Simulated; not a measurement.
# PC3: what a guessed cell relaxes into, part 2 of 4

The task: take a trial cell of PC3 to zero force and stress.

DFT PBE, scalar-relativistic, plane waves, PAW. Earlier steps stand in the parts before.

**4. Rough relaxation on the coarse mesh**

Contents of input.yaml:

```yaml
crystal:
  lattice:
    - [4.02926903, 0.0, 0.0]
    - [0.0, 4.02926903, 0.0]
    - [0.0, 0.0, 3.78349542]
  atoms:
    - { symbol: P, position: [0.5, 0.5, 0.5] }
    - { symbol: C, position: [0.0, 0.5, 0.0], spin: 1.0 }
    - { symbol: C, position: [0.5, 0.0, 0.0], spin: 1.0 }
    - { symbol: C, position: [0.0, 0.0, 0.5], spin: 1.0 }
basis:
  ecutwfc: 420
kpoints:
  mp_grid: { grid: [4, 4, 4] }
hamiltonian:
  xc: pbe
scf:
  occupations: { method: gaussian, width: 0.1 }
  lower_state_search: "off"
output:
  forces: true
  stress: true
  eigenvalues: true
  populations: true
magnetization:
  spin_polarized: true
relax:
  adjacent_minimum: "off"
  f_tol: 0.04
  max_steps: 70
  cell: { stress_tol: 0.4 }
```

Started as:

```console
$ dft run input.yaml --threads 1 --pin off --max-ram 2560MiB --backend cpu --events-out ev --progress --plain --runs-dir out
```

Output:

```text
Warning: RAYON_NUM_THREADS=1 ignored (pool sized by the plan → 1); use --threads N
Engine: dft, x86_64-unknown-linux-gnu
Pseudopotentials: kind: paw
Pseudopotential: P, paw, valence charge 5, recommended cutoff 420 eV (normal), P.paw
Pseudopotential: C, paw, valence charge 4, recommended cutoff 420 eV (normal), C.paw
Functional definition: PBE
  parameter kappa = 0.804
  parameter beta = 0.06672455060314922
  exchange = pbe_x(kappa = kappa, mu = beta*pi^2/3)
  correlation = pbe_c(beta = beta)
Crystal: 4 atoms, lattice volume = 61.425 Å³
Basis set: ecut = 420 eV, 1197 PW (Γ), exchange–correlation on 54×54×54 points (8 copies of the dense FFT grid, shifted against one another)
Bands: 14, of which v1, the nominal top of the filled ones, is band 9 counted from 1 (8 counted from 0)
Symmetry: 16 space group operations
Space group: P4/mmm (ITA 123), of the structure as read, at distance tolerance 3.9e-5 Å
Magnetic group: BNS 123.339 (UNI 999), of the structure as read, at distance tolerance 3.9e-5 Å
k-points: 18 of 64
Non-local potential: P, projectors of the file, l = 0: 2, l = 1: 2, l = 2: 2
Non-local potential: C, projectors of the file, l = 0: 2, l = 1: 2, l = 2: 1
PAW form: soft (Blöchl's): semilocal exchange-correlation on the pseudo side does not see the compensation charge
PAW one-centre angular grid: P, 110 points (default); XC on 64 Gauss nodes
PAW one-centre angular grid: C, 110 points (default); XC on 64 Gauss nodes
Starting moments: Σ|m| = 3 μB on 3 of 4 sites
Initial wavefunctions: pseudopotential atomic-orbital guess
Functional: x = pbe(κ = 0.804, μ = 0.2195149727645171), c = pbe(β = 0.06672455060314922)
SCF iter   1: F=—  HF=-1490.887746 eV  |F-HF|=—  |Δ(HF+E_count)|=         —  Δρ=2.29e-2 (↑2.28e-2 ↓2.29e-2)  dr2=1.07e0  dr2_m=1.80e-1  M=1.503 μB ∫|m|=1.758 μB  β_m=0.30  ethr=3.10e-3  ⟨swp⟩=5.9  Hψ=2634  notcnv=0
preconditioner: auto → none  [metal: Δε(μ)=0.103 eV  Ē_g=6.910 eV  σ=0.100 eV  W_gap=0.45  n_scr=6 (ndim 8)  ℏωp=19.5 eV  f_vac=0.000  D(μ)=1.55/eV (n_scr^D=6)  sad-step TF]
SCF iter   2: F=—  HF=-1490.843178 eV  |F-HF|=—  |Δ(HF+E_count)|=   4.46e-2  Δρ=1.72e-2 (↑1.72e-2 ↓1.51e-2)  dr2=3.95e-1  dr2_m=9.92e-2  M=1.476 μB ∫|m|=1.684 μB  β_m=0.30  ethr=3.10e-3  ⟨swp⟩=1.3  Hψ=811  notcnv=0  defer=8
SCF iter   3: F=—  HF=-1490.828911 eV  |F-HF|=—  |Δ(HF+E_count)|=   1.43e-2  Δρ=1.37e-2 (↑1.37e-2 ↓8.69e-3)  dr2=4.29e-2  dr2_m=6.53e-2  M=1.390 μB ∫|m|=1.561 μB  β_m=0.30  ethr=2.33e-3  ⟨swp⟩=2.2  Hψ=810  notcnv=0  defer=11
SCF iter   4: F=—  HF=-1490.861644 eV  |F-HF|=—  |Δ(HF+E_count)|=   3.27e-2  Δρ=9.39e-3 (↑9.39e-3 ↓7.97e-3)  dr2=5.41e-2  dr2_m=3.63e-2  M=1.372 μB ∫|m|=1.520 μB  β_m=0.30  ethr=2.53e-4  ⟨swp⟩=2.4  Hψ=915  notcnv=0  defer=25
SCF iter   5: F=—  HF=-1490.877665 eV  |F-HF|=—  |Δ(HF+E_count)|=   1.60e-2  Δρ=7.28e-3 (↑5.78e-3 ↓7.28e-3)  dr2=1.39e-2  dr2_m=2.29e-2  M=1.316 μB ∫|m|=1.454 μB  β_m=0.30  ethr=2.53e-4  ⟨swp⟩=1.8  Hψ=664  notcnv=0  defer=25
SCF iter   6: F=—  HF=-1490.889254 eV  |F-HF|=—  |Δ(HF+E_count)|=   1.16e-2  Δρ=5.93e-3 (↑5.93e-3 ↓5.74e-3)  dr2=3.30e-4  dr2_m=1.90e-2  M=1.243 μB ∫|m|=1.363 μB  β_m=0.30  ethr=8.18e-5  ⟨swp⟩=2.1  Hψ=682  notcnv=0  defer=25
SCF iter   7: F=—  HF=-1490.899683 eV  |F-HF|=—  |Δ(HF+E_count)|=   1.04e-2  Δρ=5.35e-3 (↑5.24e-3 ↓5.35e-3)  dr2=1.62e-4  dr2_m=1.58e-2  M=1.172 μB ∫|m|=1.283 μB  β_m=0.30  ethr=1.94e-6  ⟨swp⟩=2.5  Hψ=869  notcnv=0  defer=25
SCF iter   8: F=—  HF=-1490.908252 eV  |F-HF|=—  |Δ(HF+E_count)|=   8.57e-3  Δρ=4.97e-3 (↑4.97e-3 ↓4.89e-3)  dr2=9.39e-5  dr2_m=1.37e-2  M=1.100 μB ∫|m|=1.204 μB  β_m=0.30  ethr=9.52e-7  ⟨swp⟩=2.1  Hψ=810  notcnv=0  defer=25
Mixer restart at iter 8: flushing history
spin-set hold released at iteration 8 (site moments contracting): the magnetisation degrees of freedom join the quasi-Newton model from the next iteration; the mixer history was flushed
SCF iter   9: F=—  HF=-1490.915437 eV  |F-HF|=—  |Δ(HF+E_count)|=   7.18e-3  Δρ=4.65e-3 (↑4.65e-3 ↓4.54e-3)  dr2=2.86e-4  dr2_m=1.18e-2  M=1.035 μB ∫|m|=1.132 μB  β_m=0.63  ethr=5.52e-7  ⟨swp⟩=2.3  Hψ=857  notcnv=0  defer=25
SCF iter  10: F=—  HF=-1490.938711 eV  |F-HF|=—  |Δ(HF+E_count)|=   2.33e-2  Δρ=4.82e-3 (↑4.82e-3 ↓4.25e-3)  dr2=5.91e-2  dr2_m=4.96e-3  M=0.864 μB ∫|m|=0.929 μB  β_m=0.14  ethr=5.52e-7  ⟨swp⟩=3.3  Hψ=1067  notcnv=0  defer=24  recentre
SCF iter  11: F=—  HF=-1490.932109 eV  |F-HF|=—  |Δ(HF+E_count)|=   6.60e-3  Δρ=3.36e-3 (↑3.36e-3 ↓3.09e-3)  dr2=2.11e-4  dr2_m=5.83e-3  M=0.880 μB ∫|m|=0.946 μB  β_m=0.44  ethr=5.52e-7  ⟨swp⟩=2.4  Hψ=894  notcnv=0  defer=24
SCF iter  12: F=—  HF=-1490.944403 eV  |F-HF|=—  |Δ(HF+E_count)|=   1.23e-2  Δρ=1.86e-3 (↑1.86e-3 ↓1.59e-3)  dr2=4.07e-3  dr2_m=9.73e-4  M=0.649 μB ∫|m|=0.659 μB  β_m=0.55  ethr=5.52e-7  ⟨swp⟩=3.5  Hψ=1152  notcnv=0  defer=24
SCF iter  13: F=—  HF=-1490.944756 eV  |F-HF|=—  |Δ(HF+E_count)|=   3.53e-4  Δρ=1.44e-3 (↑1.44e-3 ↓8.99e-4)  dr2=1.85e-3  dr2_m=6.28e-4  M=0.666 μB ∫|m|=0.673 μB  β_m=0.59  ethr=5.52e-7  ⟨swp⟩=2.4  Hψ=982  notcnv=0  defer=21
SCF iter  14: F=—  HF=-1490.945277 eV  |F-HF|=—  |Δ(HF+E_count)|=   5.21e-4  Δρ=1.09e-3 (↑7.62e-4 ↓1.09e-3)  dr2=1.10e-3  dr2_m=3.59e-4  M=0.706 μB ∫|m|=0.710 μB  β_m=0.48  ethr=5.52e-7  ⟨swp⟩=2.2  Hψ=868  notcnv=0  defer=18
SCF iter  15: F=—  HF=-1490.945598 eV  |F-HF|=—  |Δ(HF+E_count)|=   3.20e-4  Δρ=1.02e-3 (↑7.91e-4 ↓1.02e-3)  dr2=4.85e-4  dr2_m=3.47e-4  M=0.704 μB ∫|m|=0.708 μB  β_m=0.61  ethr=5.52e-7  ⟨swp⟩=2.0  Hψ=843  notcnv=0  defer=18
SCF iter  16: F=—  HF=-1490.946583 eV  |F-HF|=—  |Δ(HF+E_count)|=   9.86e-4  Δρ=4.89e-4 (↑3.58e-4 ↓4.89e-4)  dr2=6.96e-5  dr2_m=8.56e-5  M=0.666 μB ∫|m|=0.680 μB  β_m=0.87  ethr=5.52e-7  ⟨swp⟩=2.3  Hψ=859  notcnv=0  defer=18
SCF iter  17: F=—  HF=-1490.946856 eV  |F-HF|=—  |Δ(HF+E_count)|=   2.73e-4  Δρ=1.61e-4 (↑9.78e-5 ↓1.61e-4)  dr2=1.02e-5  dr2_m=8.04e-6  M=0.646 μB ∫|m|=0.672 μB  β_m=0.94  ethr=4.10e-7  ⟨swp⟩=2.1  Hψ=859  notcnv=0  defer=18
SCF iter  18: F=—  HF=-1490.946875 eV  |F-HF|=—  |Δ(HF+E_count)|=   1.90e-5  Δρ=8.72e-5 (↑4.68e-5 ↓8.72e-5)  dr2=2.27e-6  dr2_m=2.21e-6  M=0.644 μB ∫|m|=0.672 μB  β_m=0.97  ethr=6.02e-8  ⟨swp⟩=2.2  Hψ=838  notcnv=0  defer=18
SCF iter  19: F=—  HF=-1490.946884 eV  |F-HF|=—  |Δ(HF+E_count)|=   8.27e-6  Δρ=3.35e-5 (↑3.35e-5 ↓2.97e-5)  dr2=3.34e-7  dr2_m=5.19e-7  M=0.644 μB ∫|m|=0.675 μB  β_m=0.98  ethr=1.34e-8  ⟨swp⟩=2.3  Hψ=844  notcnv=0  defer=18
SCF iter  20: F=—  HF=-1490.946886 eV  |F-HF|=—  |Δ(HF+E_count)|=   2.68e-6  Δρ=1.40e-5 (↑1.40e-5 ↓1.30e-5)  dr2=2.58e-7  dr2_m=6.70e-8  M=0.648 μB ∫|m|=0.680 μB  β_m=0.92  ethr=1.97e-9  ⟨swp⟩=3.1  Hψ=947  notcnv=0  defer=18
SCF iter  21: F=—  HF=-1490.946886 eV  |F-HF|=—  |Δ(HF+E_count)|=   2.49e-7  Δρ=1.97e-5 (↑1.97e-5 ↓1.12e-5)  dr2=1.02e-6  dr2_m=2.69e-8  M=0.649 μB ∫|m|=0.680 μB  β_m=0.72  ethr=1.52e-9  ⟨swp⟩=2.2  Hψ=783  notcnv=0  defer=18  recentre
SCF iter  22: F=—  HF=-1490.946886 eV  |F-HF|=—  |Δ(HF+E_count)|=   3.08e-8  Δρ=1.26e-5 (↑1.10e-5 ↓1.26e-5)  dr2=5.75e-7  dr2_m=1.17e-8  M=0.648 μB ∫|m|=0.680 μB  β_m=0.56  ethr=1.52e-9  ⟨swp⟩=2.0  Hψ=725  notcnv=0  defer=18
iter 23 did not close the SCF: its close was put off for a magnetic moment that had not settled (scf_convergence_deferred on its scf_iter line)
SCF iter  23: F=-1490.946886 eV  HF=-1490.946886 eV  |F-HF|=3.82e-8  |Δ(HF+E_count)|=   7.72e-9  Δρ=4.74e-6 (↑4.74e-6 ↓2.74e-6)  dr2=4.80e-8  dr2_m=2.88e-9  M=0.649 μB ∫|m|=0.680 μB  β_m=0.78  ethr=5.88e-10  ⟨swp⟩=5.3  Hψ=2449  notcnv=0
iter 24 did not close the SCF: its close was put off for a magnetic moment that had not settled (scf_convergence_deferred on its scf_iter line)
SCF iter  24: F=-1490.946886 eV  HF=-1490.946886 eV  |F-HF|=1.06e-9  |Δ(HF+E_count)|=  7.15e-10  Δρ=1.34e-6 (↑1.34e-6 ↓1.19e-6)  dr2=2.30e-9  dr2_m=6.18e-10  M=0.649 μB ∫|m|=0.680 μB  β_m=0.80  ethr=2.82e-10  ⟨swp⟩=2.4  Hψ=1518  notcnv=0
iter 25 did not close the SCF: its close was put off for a magnetic moment that had not settled (scf_convergence_deferred on its scf_iter line)
SCF iter  25: F=-1490.946886 eV  HF=-1490.946886 eV  |F-HF|=5.21e-9  |Δ(HF+E_count)|=   2.16e-9  Δρ=1.46e-6 (↑1.46e-6 ↓9.92e-7)  dr2=6.33e-9  dr2_m=2.19e-10  M=0.649 μB ∫|m|=0.680 μB  β_m=0.80  ethr=1.35e-11  ⟨swp⟩=1.8  Hψ=1495  notcnv=0
SCF iter  26: F=-1490.946886 eV  HF=-1490.946886 eV  |F-HF|=3.64e-12  |Δ(HF+E_count)|=  6.38e-10  Δρ=1.77e-7 (↑1.77e-7 ↓1.28e-7)  dr2=2.20e-11  dr2_m=1.06e-11  M=0.649 μB ∫|m|=0.680 μB  ethr=1.35e-11  ⟨swp⟩=1.6  Hψ=1423  notcnv=0
SCF 1 converged in 26 iterations: F = -1490.946886 eV  dr2 = 2.20e-11
relax step   1: F+E_penalty+E_count = -1490.94688642 eV  Δ(F+E_penalty+E_count) = +0.000e0 eV  max|allowed force component| = 2.564e-30 eV/Å  Δτ_max = 0.0000 Å  P = -25.413 GPa  Ω = 61.425 Å³  (26 SCF iters, dr2 threshold 1.00e-7 eV, accepted)
[... from here on, the SCF cycles and remarks between the steps are left out ...]
relax step   2: F+E_penalty+E_count = -1492.23003656 eV  Δ(F+E_penalty+E_count) = -1.283e0 eV  max|allowed force component| = 8.677e-30 eV/Å  Δτ_max = 0.0000 Å  P = -26.945 GPa  Ω = 53.671 Å³  energy of the carried Pulay correction = +1.188e-2 eV  (20 SCF iters, dr2 threshold 4.00e-7 eV, accepted)
relax step   3: F+E_penalty+E_count = -1493.28322359 eV  Δ(F+E_penalty+E_count) = -1.053e0 eV  max|allowed force component| = 4.191e-30 eV/Å  Δτ_max = 0.0000 Å  P = -25.601 GPa  Ω = 47.572 Å³  energy of the carried Pulay correction = +2.239e-2 eV  (12 SCF iters, dr2 threshold 4.00e-7 eV, accepted)
relax step   4: F+E_penalty+E_count = -1494.15804713 eV  Δ(F+E_penalty+E_count) = -8.748e-1 eV  max|allowed force component| = 1.183e-30 eV/Å  Δτ_max = 0.0000 Å  P = -20.199 GPa  Ω = 41.874 Å³  energy of the carried Pulay correction = +3.334e-2 eV  (16 SCF iters, dr2 threshold 4.00e-7 eV, accepted)
relax step   5: F+E_penalty+E_count = -1494.71403448 eV  Δ(F+E_penalty+E_count) = -5.560e-1 eV  max|allowed force component| = 1.331e-30 eV/Å  Δτ_max = 0.0000 Å  P = -10.906 GPa  Ω = 36.772 Å³  energy of the carried Pulay correction = +4.422e-2 eV  (16 SCF iters, dr2 threshold 4.00e-7 eV, accepted)
relax step   6: F+E_penalty+E_count = -1494.96069352 eV  Δ(F+E_penalty+E_count) = -2.467e-1 eV  max|allowed force component| = 7.889e-31 eV/Å  Δτ_max = 0.0000 Å  P = -0.753 GPa  Ω = 33.987 Å³  energy of the carried Pulay correction = +5.058e-2 eV  (11 SCF iters, dr2 threshold 4.00e-7 eV, accepted)
relax step   7: F+E_penalty+E_count = -1495.22396328 eV  Δ(F+E_penalty+E_count) = -2.633e-1 eV  max|allowed force component| = 4.265e-30 eV/Å  Δτ_max = 0.0000 Å  P = -2.561 GPa  Ω = 32.801 Å³  energy of the carried Pulay correction = +5.331e-2 eV  (13 SCF iters, dr2 threshold 4.00e-7 eV, accepted)
relax step   8: F+E_penalty+E_count = -1495.38584816 eV  Δ(F+E_penalty+E_count) = -1.619e-1 eV  max|allowed force component| = 4.437e-31 eV/Å  Δτ_max = 0.0000 Å  P = +4.341 GPa  Ω = 31.117 Å³  energy of the carried Pulay correction = +5.737e-2 eV  (10 SCF iters, dr2 threshold 4.00e-7 eV, accepted)
relax step   9: F+E_penalty+E_count = -1495.31502081 eV  Δ(F+E_penalty+E_count) = +7.083e-2 eV  max|allowed force component| = 3.573e-30 eV/Å  Δτ_max = 0.0000 Å  P = +4.156 GPa  Ω = 30.999 Å³  energy of the carried Pulay correction = +5.761e-2 eV  (10 SCF iters, dr2 threshold 4.00e-7 eV, rejected (line search))
relax step  10: F+E_penalty+E_count = -1495.38199166 eV  Δ(F+E_penalty+E_count) = +3.856e-3 eV  max|allowed force component| = 6.409e-30 eV/Å  Δτ_max = 0.0000 Å  P = +1.667 GPa  Ω = 31.551 Å³  energy of the carried Pulay correction = +5.625e-2 eV  (10 SCF iters, rejected (line search))
relax step  11: F+E_penalty+E_count = -1495.39590173 eV  Δ(F+E_penalty+E_count) = -1.005e-2 eV  max|allowed force component| = 6.903e-30 eV/Å  Δτ_max = 0.0000 Å  P = +1.898 GPa  Ω = 31.535 Å³  energy of the carried Pulay correction = +5.631e-2 eV  (10 SCF iters, accepted)
relax step  12: F+E_penalty+E_count = -1495.39748584 eV  Δ(F+E_penalty+E_count) = -1.584e-3 eV  max|allowed force component| = 3.427e-30 eV/Å  Δτ_max = 0.0000 Å  P = -0.075 GPa  Ω = 31.868 Å³  energy of the carried Pulay correction = +5.548e-2 eV  (9 SCF iters, dr2 threshold 4.00e-7 eV, accepted)
relax step  13: F+E_penalty+E_count = -1495.38990276 eV  Δ(F+E_penalty+E_count) = +7.583e-3 eV  max|allowed force component| = 3.476e-30 eV/Å  Δτ_max = 0.0000 Å  P = -0.483 GPa  Ω = 31.868 Å³  stress off target by 5.34e-1 GPa  SCF on the basis re-selected at this cell (its energy is not comparable with the rows above)  (6 SCF iters)
relax step  14: F+E_penalty+E_count = -1495.39024309 eV  Δ(F+E_penalty+E_count) = -3.403e-4 eV  max|allowed force component| = 6.903e-31 eV/Å  Δτ_max = 0.0000 Å  P = +0.006 GPa  Ω = 31.783 Å³  energy of the carried Pulay correction = +2.135e-4 eV  (8 SCF iters, dr2 threshold 4.00e-7 eV, accepted)
relax step  15: F+E_penalty+E_count = -1495.39006885 eV  Δ(F+E_penalty+E_count) = +1.742e-4 eV  max|allowed force component| = 5.916e-31 eV/Å  Δτ_max = 0.0000 Å  P = -0.004 GPa  Ω = 31.783 Å³  stress off target by 1.24e-2 GPa  SCF on the basis re-selected at this cell (its energy is not comparable with the rows above)  (3 SCF iters)
basis re-selected at this cell: Δ(F+E_penalty+E_count) = +1.742e-4 eV, ΔP = -0.010 GPa vs the last step (what re-selecting the basis moved, of the pressure what is left beyond the Pulay correction that the steps carried, after the strain that the cell walked since its last selection, with what the two solves' SCF thresholds leave and, on support functions, any second-order correction that the steps lacked; it is no measure of the basis error at this ecutwfc). This SCF's stress stands 1.24e-2 GPa from its target on what of the cell is left free (relax.cell.stress_tol is 4.00e-1 GPa) and its largest allowed force component is 5.92e-31 eV/Å (relax.f_tol is 4.00e-2 eV/Å): within both
SCF converged after 3 iterations
Magnetization: 0.0000 μB (8.5000 up, 8.5000 down)
Absolute magnetization: 0.0000 μB (∫|ρ↑−ρ↓|, with the PAW one-centre terms)
Spin contamination: 0.0000 ħ² per cell (⟨S²⟩ above its minimum at these occupations)
Per-site moments (μB) at R_I (Å): [(3.835414743691902e-7, 0.8981609677617222), (8.879569755027817e-7, 0.8981609677617222), (8.879569754608678e-7, 0.8981609677617222), (-9.760488363946258e-7, 0.8981609677617222)]
Free energy (F): -1495.390069 eV
Harris-Foulkes:  -1495.390069 eV  (|F-HF|=3.31e-10)
Internal energy: -1495.380995 eV  (E = F + TS)
E sigma→0 (E₀):  -1495.385532 eV
Entropy (-TS):   -0.009074 eV (-2.268 meV/atom)
Fermi energy:    12.365472 eV
--- Per-component energies (eV) ---
  E_band       = 90.082027
  E_kinetic    = 315.060094
  E_local      = -127.360610  (includes V_loc(G=0)·N_el)
  E_nonlocal   = 116.651410
  E_hartree    = 21.368163
  E_xc         = -202.971028
  E_vxc        = -236.204806  (∫ρ·V_xc dr)
  E_paw        = -861.595267  (= ΣΔE_a)
  E_vpaw       = -20.800565  (= ΣTr[D̂ρ^β])
  E_aug_tail   = 0.000011  (compensation charges beyond the density's cutoff)
  E_ewald      = -756.533768
  E_smearing   = -0.009074  (= −TS)
  E_closure    = -0.000000  (closes the sum)
  Σ components = -1495.390069   (vs F -1495.390069, Δ=0.00e0)
--- Forces (eV/Å), atoms counted from 1 ---
  atom   1  P      0.00000000    -0.00000000     0.00000000
  atom   2  C      0.00000000     0.00000000     0.00000000
  atom   3  C      0.00000000     0.00000000     0.00000000
  atom   4  C      0.00000000     0.00000000     0.00000000
  max |Σ_I F_I| component: 1.77e-30 eV/Å
--- Stress (GPa, compression-positive) ---
       -0.012384       0.000000       0.000000
        0.000000      -0.012384       0.000000
        0.000000       0.000000       0.012410
  P = ⅓ Tr σ = -0.0041 GPa (-0.041 kbar)
--- Band table (eV; the first three rows and the last of 36) ---
  k-point 0 ↑: bands = ["-6.6685", "2.8843", "3.5845", "3.6404", "3.6404", "10.6219", "10.6219", "10.9537", "12.0259", "15.7376", "17.4426", "19.2668", "19.2668", "19.4456"]
  k-point 1 ↑: bands = ["-5.3447", "3.9478", "4.2517", "4.9684", "4.9684", "5.3693", "11.6403", "11.6403", "12.3566", "13.2296", "14.4100", "15.2167", "15.2167", "19.5007"]
  k-point 2 ↑: bands = ["-1.5353", "-1.3418", "6.2284", "7.5384", "8.4040", "8.4040", "8.4697", "9.2757", "9.3602", "9.3602", "14.3382", "14.3382", "16.1962", "16.1962"]
  k-point 17 ↓: bands = ["2.5653", "2.9935", "2.9935", "3.6870", "3.7514", "3.7514", "3.9118", "4.8826", "15.1268", "16.1003", "16.9662", "16.9662", "18.7724", "20.6227"]
--- Relaxed structure (13 steps of the walk, 11 accepted, 2 SCFs on fresh bases) ---
  F+E_penalty+E_count = -1495.39006885 eV   max|allowed force component| = 5.916e-31 eV/Å   (the final SCF, on the basis selected at the relaxed cell)
  cell:  # Å, volume = 31.7831 Å³
    - [3.568189406602721, -1.86842258653372e-33, 0.0]
    - [-1.86842258653372e-33, 3.568189406602721, 0.0]
    - [0.0, 0.0, 2.4963191453945615]
  atoms:
    - { symbol: P, position: [0.5, 0.5, 0.49999999999999994] }
    - { symbol: C, position: [-9.044998660540362e-36, 0.5, 0.0] }
    - { symbol: C, position: [0.5, -4.828278122225725e-37, 0.0] }
    - { symbol: C, position: [-1.1304880799772173e-38, -4.828278122225276e-37, 0.49999999999999994] }
--- Löwdin populations: 4 sites ---
  site symbol       q [e]    m [muB]
     0      P      3.9445     0.0000
     1      C      4.3358     0.0000
     2      C      4.3358     0.0000
     3      C      4.1611    -0.0000
  spilling = 0.013101 (of n_electrons = 17.000000)
```

It took 1.8 min on 1 thread of Intel Xeon at 2.50GHz (Skylake/Cascade Lake), shared host; peak memory 0.34 GiB.

The steps of the relaxation:

| step | energy from step 1 (eV/cell) | largest force component (eV/Å) | pressure (GPa) | volume (Å³) |
| --- | --- | --- | --- | --- |
| 1 | 0.0000 | 0.0000 | -25.41 | 61.43 |
| 2 | -1.2832 | 0.0000 | -26.95 | 53.67 |
| 3 | -2.3363 | 0.0000 | -25.60 | 47.57 |
| 4 | -3.2112 | 0.0000 | -20.20 | 41.87 |
| 5 | -3.7671 | 0.0000 | -10.91 | 36.77 |
| 6 | -4.0138 | 0.0000 | -0.75 | 33.99 |
| 7 | -4.2771 | 0.0000 | -2.56 | 32.80 |
| 8 | -4.4390 | 0.0000 | 4.34 | 31.12 |
| 9 | -4.3681 | 0.0000 | 4.16 | 31.00 |
| 10 | -4.4351 | 0.0000 | 1.67 | 31.55 |
| 11 | -4.4490 | 0.0000 | 1.90 | 31.54 |
| 12 | -4.4506 | 0.0000 | -0.07 | 31.87 |
| 13 | -4.4430 | 0.0000 | -0.48 | 31.87 |
| 14 | -4.4434 | 0.0000 | 0.01 | 31.78 |
| 15 | -4.4432 | 0.0000 | 0.00 | 31.78 |

Step 1 is the start. Steps 13, 15 each repeat the geometry before them on a plane-wave basis chosen anew, so the energy can jump there without any move. Steps 9, 10 were tried and not accepted.

|  | before | after | change |
| --- | --- | --- | --- |
| a (Å) | 4.029 | 3.568 | -11.4 % |
| b (Å) | 4.029 | 3.568 | -11.4 % |
| c (Å) | 3.783 | 2.496 | -34.0 % |
| volume (Å³/atom) | 15.36 | 7.95 | -48.3 % |
| shortest distance (Å) | 2.764 | 2.177 | -21.2 % |
| space group (0.01 Å) | P4/mmm | P4/mmm | same |

The run keeps the 16 symmetry operations of the start, so it could not have lowered the symmetry.

By site:

| atom | Löwdin electrons |
| --- | --- |
| P1 | 3.94 |
| C2 | 4.34 |
| C3 | 4.34 |
| C4 | 4.16 |

The Löwdin counts miss 0.22 of the 17 electrons, which the atomic orbitals do not span, so they are no charges.

(Continued in part 3 of 4.)
